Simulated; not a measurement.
# TiSi2: a listed cell, distorted in several ways, part 2 of 2

How do energy, forces, pressure and gap of TiSi2 change under further strains and shifts, swapped elements, other functionals? Each case is one self-consistent run.

DFT PBE, scalar-relativistic, plane waves, PAW. Earlier steps stand in the parts before.

### 4 Substitution of an element: Ti → Fe, first probe

What differs from the listed cell: Fe takes all sites of Ti, and lengths are scaled by 0.956 as a first guess of the size; strain xx, yy, zz, yz, xz, xy = -0.2, -0.2, -0.2, +0.0, +0.0, +0.0 %.

File input.yaml:

```yaml
crystal:
  lattice:
    - [-1.4055478229, 1.63386947, 4.0195509796]
    - [1.4055478229, -1.63386947, 4.0195509796]
    - [1.4055478229, 1.63386947, -4.0195509796]
  atoms:
    - { symbol: Fe, position: [0.0, 0.0, 0.0], spin: 4.0 }
    - { symbol: Si, position: [0.329922, 0.329922, 0.0] }
    - { symbol: Si, position: [0.670078, 0.670078, 0.0] }
basis:
  ecutwfc: 420
kpoints:
  mp_grid: { grid: [8, 8, 8] }
hamiltonian:
  xc: pbe
scf:
  occupations: { method: gaussian, width: 0.1 }
  lower_state_search: "off"
output:
  forces: true
  stress: true
  eigenvalues: true
  populations: true
magnetization:
  spin_polarized: true
```

The run is started by

```console
dft run input.yaml --threads 1 --pin off --max-ram 1331MiB --backend cpu --events-out ev --progress --plain --runs-dir out
```

Standard output:

```text
Warning: RAYON_NUM_THREADS=1 ignored (pool sized by the plan → 1); use --threads N
basis.fft_grid_basis auto: the FFT boxes are laid along the combinations [[1, 0, 1], [0, 1, 1], [0, 0, 1]] of the cell's own vectors, 3.268, 2.811 and 4.561 Å long. The dense box has 24×20×32 points. Along the cell's own vectors, as sized, it would have 32×32×32, 2.13 times as many. Of the 8 symmetry operations that the crystal satisfies within crystal.symmetry.tolerance (time reversal apart; of a slab, those that keep its plane) the dense box along the cell's own vectors carries 8, and the one as laid loses 6 of those. basis.fft_grid_basis: typed keeps the cell's own vectors: state it where this run's energies or levels are differenced outside the engine with another run's, or held beside a run that keeps those vectors.
Engine: dft, x86_64-unknown-linux-gnu
Pseudopotentials: kind: paw
Pseudopotential: Fe, paw, valence charge 16, recommended cutoff 420 eV (normal), Fe.paw
Pseudopotential: Si, paw, valence charge 4, recommended cutoff 420 eV (normal), Si.paw
Functional definition: PBE
  parameter kappa = 0.804
  parameter beta = 0.06672455060314922
  exchange = pbe_x(kappa = kappa, mu = beta*pi^2/3)
  correlation = pbe_c(beta = beta)
Crystal: 3 atoms, lattice volume = 36.923 Å³
Basis set: ecut = 420 eV, 737 PW (Γ), FFT grids on a1+a3, a2+a3, a3, exchange–correlation on 48×40×64 points (8 copies of the dense FFT grid, shifted against one another)
Bands: 18, of which v1, the nominal top of the filled ones, is band 12 counted from 1 (11 counted from 0)
Symmetry: 8 space group operations
Space group: Immm (ITA 71), of the structure as read, at distance tolerance 3.3e-5 Å
Magnetic group: BNS 71.533 (UNI 631), of the structure as read, at distance tolerance 3.3e-5 Å
k-points: 95 of 512
Non-local potential: Fe, projectors of the file, l = 0: 3, l = 1: 2, l = 2: 3, l = 3: 1
Non-local potential: Si, projectors of the file, l = 0: 2, l = 1: 2, l = 2: 2
PAW form: soft (Blöchl's): semilocal exchange-correlation on the pseudo side does not see the compensation charge
PAW one-centre angular grid: Fe, 590 points (default); XC on 64 Gauss nodes
PAW one-centre angular grid: Si, 110 points (default); XC on 64 Gauss nodes
Initial density: superposition of atomic densities (chi_scale 0.1, normalization cell)
Starting moments: Σ|m| = 4 μB on 1 of 3 sites
Initial wavefunctions: pseudopotential atomic-orbital guess
Functional: x = pbe(κ = 0.804, μ = 0.2195149727645171), c = pbe(β = 0.06672455060314922)
SCF iter   1: F=—  HF=-5751.722475 eV  |F-HF|=—  |Δ(HF+E_count)|=         —  Δρ=1.06e-1 (↑6.97e-2 ↓1.06e-1)  dr2=1.36e0  dr2_m=2.53e0  M=2.117 μB ∫|m|=2.528 μB  β_m=0.30  ethr=3.10e-3  ⟨swp⟩=5.2  Hψ=16158  notcnv=0
preconditioner: auto → Kerker (q_TF=auto, 2.539 Å⁻¹)  [metal: Δε(μ)=0.038 eV  Ē_g=8.700 eV  σ=0.100 eV  W_gap=0.20  n_scr=10 (ndim 8)  ℏωp=24.4 eV  f_vac=0.000  D(μ)=1.12/eV (n_scr^D=6)]
spin=Collinear: Kerker preconditioning applied to the charge; magnetization (m = ρ↑ − ρ↓) channel mixes plain (no charge-response kernel on spin).
SCF iter   2: F=—  HF=-5751.613808 eV  |F-HF|=—  |Δ(HF+E_count)|=   1.09e-1  Δρ=9.29e-2 (↑9.29e-2 ↓6.53e-2)  dr2=3.48e-1  dr2_m=2.05e0  M=2.267 μB ∫|m|=2.748 μB  β_m=0.30  ethr=3.10e-3  ⟨swp⟩=2.4  Hψ=6292  notcnv=0  defer=217
Mixer restart at iter 2: flushing history
spin-set hold released at iteration 2 (the charge has settled, or the pull on large starting moments outlasts its swing): the magnetisation degrees of freedom join the quasi-Newton model from the next iteration; the mixer history was flushed
SCF iter   3: F=—  HF=-5751.801458 eV  |F-HF|=—  |Δ(HF+E_count)|=   1.88e-1  Δρ=7.18e-2 (↑6.34e-2 ↓7.18e-2)  dr2=2.83e-1  dr2_m=1.51e0  M=2.092 μB ∫|m|=2.551 μB  β_m=0.65  ethr=1.45e-3  ⟨swp⟩=2.4  Hψ=4766  notcnv=0  defer=220
SCF iter   4: F=—  HF=-5752.220710 eV  |F-HF|=—  |Δ(HF+E_count)|=   4.19e-1  Δρ=6.42e-2 (↑6.42e-2 ↓1.01e-2)  dr2=1.33e0  dr2_m=3.07e-1  M=1.973 μB ∫|m|=2.367 μB  β_m=0.75  ethr=1.18e-3  ⟨swp⟩=2.9  Hψ=7053  notcnv=0  defer=227
SCF iter   5: F=—  HF=-5752.180040 eV  |F-HF|=—  |Δ(HF+E_count)|=   4.07e-2  Δρ=1.32e-2 (↑4.01e-3 ↓1.32e-2)  dr2=3.34e-2  dr2_m=1.88e-2  M=1.504 μB ∫|m|=1.805 μB  β_m=0.78  ethr=1.18e-3  ⟨swp⟩=2.8  Hψ=7235  notcnv=0  defer=229
SCF iter   6: F=—  HF=-5752.180019 eV  |F-HF|=—  |Δ(HF+E_count)|=   2.13e-5  Δρ=5.63e-3 (↑2.78e-3 ↓5.63e-3)  dr2=3.88e-3  dr2_m=4.86e-3  M=1.482 μB ∫|m|=1.745 μB  β_m=0.89  ethr=1.39e-4  ⟨swp⟩=1.6  Hψ=4639  notcnv=0  defer=210
SCF iter   7: F=—  HF=-5752.182663 eV  |F-HF|=—  |Δ(HF+E_count)|=   2.64e-3  Δρ=1.62e-3 (↑1.62e-3 ↓1.47e-3)  dr2=5.41e-4  dr2_m=6.03e-4  M=1.441 μB ∫|m|=1.674 μB  β_m=0.94  ethr=1.62e-5  ⟨swp⟩=2.0  Hψ=4974  notcnv=0  defer=210
SCF iter   8: F=—  HF=-5752.183034 eV  |F-HF|=—  |Δ(HF+E_count)|=   3.71e-4  Δρ=9.51e-4 (↑3.02e-4 ↓9.51e-4)  dr2=1.54e-4  dr2_m=1.16e-4  M=1.408 μB ∫|m|=1.633 μB  β_m=0.97  ethr=2.25e-6  ⟨swp⟩=2.3  Hψ=5446  notcnv=0  defer=210
SCF iter   9: F=—  HF=-5752.183114 eV  |F-HF|=—  |Δ(HF+E_count)|=   8.01e-5  Δρ=3.10e-4 (↑1.53e-4 ↓3.10e-4)  dr2=5.42e-5  dr2_m=4.72e-6  M=1.389 μB ∫|m|=1.612 μB  β_m=0.97  ethr=6.40e-7  ⟨swp⟩=2.1  Hψ=5005  notcnv=0  defer=210
SCF iter  10: F=—  HF=-5752.183108 eV  |F-HF|=—  |Δ(HF+E_count)|=   6.65e-6  Δρ=1.09e-4 (↑1.03e-4 ↓1.09e-4)  dr2=1.61e-5  dr2_m=3.80e-8  M=1.388 μB ∫|m|=1.612 μB  β_m=0.99  ethr=2.26e-7  ⟨swp⟩=2.1  Hψ=4178  notcnv=0  defer=210
SCF iter  11: F=—  HF=-5752.183107 eV  |F-HF|=—  |Δ(HF+E_count)|=   8.98e-7  Δρ=5.01e-5 (↑4.65e-5 ↓5.01e-5)  dr2=3.14e-6  dr2_m=5.22e-9  M=1.387 μB ∫|m|=1.611 μB  β_m=0.87  ethr=6.72e-8  ⟨swp⟩=1.0  Hψ=3216  notcnv=0  defer=210
iter 12 met the thresholds in force, and the SCF goes on: an eigenvalue changes by 1.24 meV, over its tolerance of 0.50 meV (output.eigenvalues, Limitations)
SCF iter  12: F=-5752.183106 eV  HF=-5752.183106 eV  |F-HF|=3.97e-8  |Δ(HF+E_count)|=   2.82e-7  Δρ=1.00e-5 (↑3.80e-6 ↓1.00e-5)  dr2=4.47e-8  dr2_m=6.75e-9  M=1.387 μB ∫|m|=1.610 μB  β_m=0.87  ethr=4.17e-10  ⟨swp⟩=6.9  Hψ=15808  notcnv=0
SCF iter  13: F=-5752.183106 eV  HF=-5752.183106 eV  |F-HF|=4.12e-10  |Δ(HF+E_count)|=  9.19e-11  Δρ=1.59e-6 (↑6.96e-7 ↓1.59e-6)  dr2=8.43e-10  dr2_m=2.67e-10  M=1.387 μB ∫|m|=1.610 μB  ethr=1.86e-10  ⟨swp⟩=2.0  Hψ=9925  notcnv=0
SCF 1 converged in 13 iterations: F = -5752.183106 eV  dr2 = 8.43e-10
SCF converged after 13 iterations
an eigenvalue changed by more than its tolerance at an iteration that met the thresholds in force, so the SCF went on 1 time: the last check found none over its tolerance
Magnetization: 1.3868 μB (12.6934 up, 11.3066 down)
Absolute magnetization: 1.6106 μB (∫|ρ↑−ρ↓|, with the PAW one-centre terms)
Spin contamination: 0.0513 ħ² per cell (⟨S²⟩ above its minimum at these occupations)
Per-site moments (μB) at R_I (Å): [(1.420299921497706, 1.0528478370796506), (0.0032076724641990546, 1.035064741708566), (0.0032076724641990134, 1.035064741708566)]
Free energy (F): -5752.183106 eV
Harris-Foulkes:  -5752.183106 eV  (|F-HF|=4.12e-10)
Internal energy: -5752.172752 eV  (E = F + TS)
E sigma→0 (E₀):  -5752.177929 eV
Entropy (-TS):   -0.010354 eV (-3.451 meV/atom)
Fermi energy:    14.750544 eV
--- Per-component energies (eV) ---
  E_band       = -213.524474
  E_kinetic    = 439.834318
  E_local      = -2995.874340  (includes V_loc(G=0)·N_el)
  E_nonlocal   = 268.098315
  E_hartree    = 1314.045771
  E_xc         = -231.681631
  E_vxc        = -249.958279  (∫ρ·V_xc dr)
  E_paw        = -2391.452635  (= ΣΔE_a)
  E_vpaw       = -303.715206  (= ΣTr[D̂ρ^β])
  E_aug_tail   = 0.000823  (compensation charges beyond the density's cutoff)
  E_ewald      = -2155.143374
  E_smearing   = -0.010354  (= −TS)
  E_closure    = -0.000000  (closes the sum)
  Σ components = -5752.183106   (vs F -5752.183106, Δ=0.00e0)
--- Forces (eV/Å), atoms counted from 1 ---
  atom   1  Fe    -0.00000000     0.00000000     0.00000000
  atom   2  Si     0.00000000    -0.00000000     1.28361799
  atom   3  Si    -0.00000000     0.00000000    -1.28361799
  max |Σ_I F_I| component: 2.22e-16 eV/Å
--- Stress (GPa, compression-positive) ---
        5.527586       0.000000       0.000000
        0.000000      -1.118905      -0.000000
        0.000000      -0.000000     -16.924470
  P = ⅓ Tr σ = -4.1719 GPa (-41.719 kbar)
--- Band table (eV; the first three rows and the last of 190) ---
  k-point 0 ↑: bands = ["-73.1501", "-39.3274", "-39.2061", "-39.1292", "0.1375", "8.4152", "9.4597", "10.9130", "11.3711", "12.7812", "13.3735", "14.4318", "15.5901", "16.0478", "16.7944", "18.4793", "20.4253", "20.8949"]
  k-point 1 ↑: bands = ["-73.1491", "-39.3262", "-39.2071", "-39.1398", "0.6396", "8.7943", "9.3718", "10.6316", "11.4226", "12.5199", "12.8771", "14.3360", "14.4174", "16.2512", "16.2876", "18.8263", "19.1996", "23.7280"]
  k-point 2 ↑: bands = ["-73.1467", "-39.3233", "-39.2094", "-39.1653", "2.1146", "8.8117", "9.4739", "10.2918", "11.6376", "11.7219", "11.9828", "14.2269", "14.6072", "15.0783", "15.3506", "17.3143", "18.8411", "22.5021"]
  k-point 94 ↓: bands = ["-71.5140", "-37.6699", "-37.6429", "-37.5601", "1.4164", "4.0152", "12.1270", "12.3688", "12.8984", "13.3766", "14.1411", "14.4067", "16.7191", "17.4645", "18.4273", "20.7452", "22.5817", "22.7668"]
--- Löwdin populations: 3 sites ---
  site symbol       q [e]    m [muB]
     0     Fe     15.6119     1.4113
     1     Si      4.0353    -0.0005
     2     Si      4.0353    -0.0005
  spilling = 0.013232 (of n_electrons = 24.000000)
```

Run time: 27 s. Hardware: 1 thread of an x86-64 CPU, shared host; peak memory 0.4 GiB.

Site by site:

```csv
atom,moment in the atom's sphere (μB),Löwdin electrons
Fe1,1.42,15.61
Si2,0.00,4.04
Si3,0.00,4.04
```

The Löwdin counts miss 0.32 of the 24 electrons, which the atomic orbitals do not span, so they are no charges.

### 5 Substitution of an element: Ti → Fe

Edit input.yaml of step 4 so:

```diff
@@ -6,3 +6,3 @@
   atoms:
-    - { symbol: Fe, position: [0.0, 0.0, 0.0], spin: 4.0 }
+    - { symbol: Fe, position: [0.0, 0.0, 0.0], spin: 1.56 }
     - { symbol: Si, position: [0.329922, 0.329922, 0.0] }
@@ -12,3 +12,3 @@
 kpoints:
-  mp_grid: { grid: [8, 8, 8] }
+  mp_grid: { grid: [20, 20, 20] }
 hamiltonian:
@@ -17,3 +17,2 @@
   occupations: { method: gaussian, width: 0.1 }
-  lower_state_search: "off"
 output:
```

The run is started by

```console
dft run input.yaml --threads 1 --pin off --max-ram 1331MiB --backend cpu --events-out ev --progress --plain --runs-dir out
```

Standard output:

```text
Warning: RAYON_NUM_THREADS=1 ignored (pool sized by the plan → 1); use --threads N
basis.fft_grid_basis auto: the FFT boxes are laid along the combinations [[1, 0, 1], [0, 1, 1], [0, 0, 1]] of the cell's own vectors, 3.268, 2.811 and 4.561 Å long. The dense box has 24×20×32 points. Along the cell's own vectors, as sized, it would have 32×32×32, 2.13 times as many. Of the 8 symmetry operations that the crystal satisfies within crystal.symmetry.tolerance (time reversal apart; of a slab, those that keep its plane) the dense box along the cell's own vectors carries 8, and the one as laid loses 6 of those. basis.fft_grid_basis: typed keeps the cell's own vectors: state it where this run's energies or levels are differenced outside the engine with another run's, or held beside a run that keeps those vectors.
[... 9 set-up lines as earlier in the session ...]
Crystal: 3 atoms, lattice volume = 36.923 Å³
Basis set: ecut = 420 eV, 737 PW (Γ), FFT grids on a1+a3, a2+a3, a3, exchange–correlation on 48×40×64 points (8 copies of the dense FFT grid, shifted against one another)
Bands: 17, of which v1, the nominal top of the filled ones, is band 12 counted from 1 (11 counted from 0)
[... 2 set-up lines as earlier in the session ...]
Magnetic group: BNS 71.533 (UNI 631), of the structure as read, at distance tolerance 3.3e-5 Å
k-points: 1166 of 8000
[... 6 set-up lines as earlier in the session ...]
Starting moments: Σ|m| = 1.56 μB on 1 of 3 sites
[... 2 set-up lines as earlier in the session ...]
SCF iter   1: F=—  HF=-5751.372070 eV  |F-HF|=—  |Δ(HF+E_count)|=         —  Δρ=4.69e-2 (↑1.81e-2 ↓4.69e-2)  dr2=8.49e-1  dr2_m=1.30e-1  M=1.589 μB ∫|m|=1.749 μB  β_m=0.30  ethr=3.10e-3  ⟨swp⟩=5.1  Hψ=189691  notcnv=0
Mixer restart at iter 1: flushing history
preconditioner: auto → Kerker (q_TF=auto, 2.539 Å⁻¹)  [metal: Δε(μ)=0.001 eV  Ē_g=7.558 eV  σ=0.100 eV  W_gap=0.00  n_scr=10 (ndim 8)  ℏωp=24.4 eV  f_vac=0.000  D(μ)=1.96/eV (n_scr^D=18)]
spin=Collinear: Kerker preconditioning applied to the charge; magnetization (m = ρ↑ − ρ↓) channel mixes plain (no charge-response kernel on spin).
SCF iter   2: F=—  HF=-5751.115522 eV  |F-HF|=—  |Δ(HF+E_count)|=   2.57e-1  Δρ=2.07e-2 (↑1.87e-2 ↓2.07e-2)  dr2=2.51e-1  dr2_m=8.45e-2  M=1.578 μB ∫|m|=1.761 μB  β_m=0.36  ethr=3.10e-3  ⟨swp⟩=2.5  Hψ=74599  notcnv=0  defer=1317
Error: SIGTERM received: cancelled by the caller after 2 completed SCF iterations
```

Wall time 67 s (1 thread of an x86-64 CPU, shared host).

It was stopped at the time limit.

### 6 Summary of results

This closing draws on all 2 parts.

```
step                                             case  energy (meV/atom)  pressure (GPa)  largest force (eV/Å)  gap on the mesh (eV)
   2  another functional, on a distorted cell: r2SCAN                n/a             5.2                  0.09                  0.00
   3                   a distortion of lower symmetry               +0.0            -0.3                  2.38                  0.00
   5              substitution of an element: Ti → Fe            timeout
```

Energies are counted from step 3, with the smearing taken to zero. Other atoms or functionals have another zero of energy (n/a). A gap of 0.00 means none on the mesh at this level.
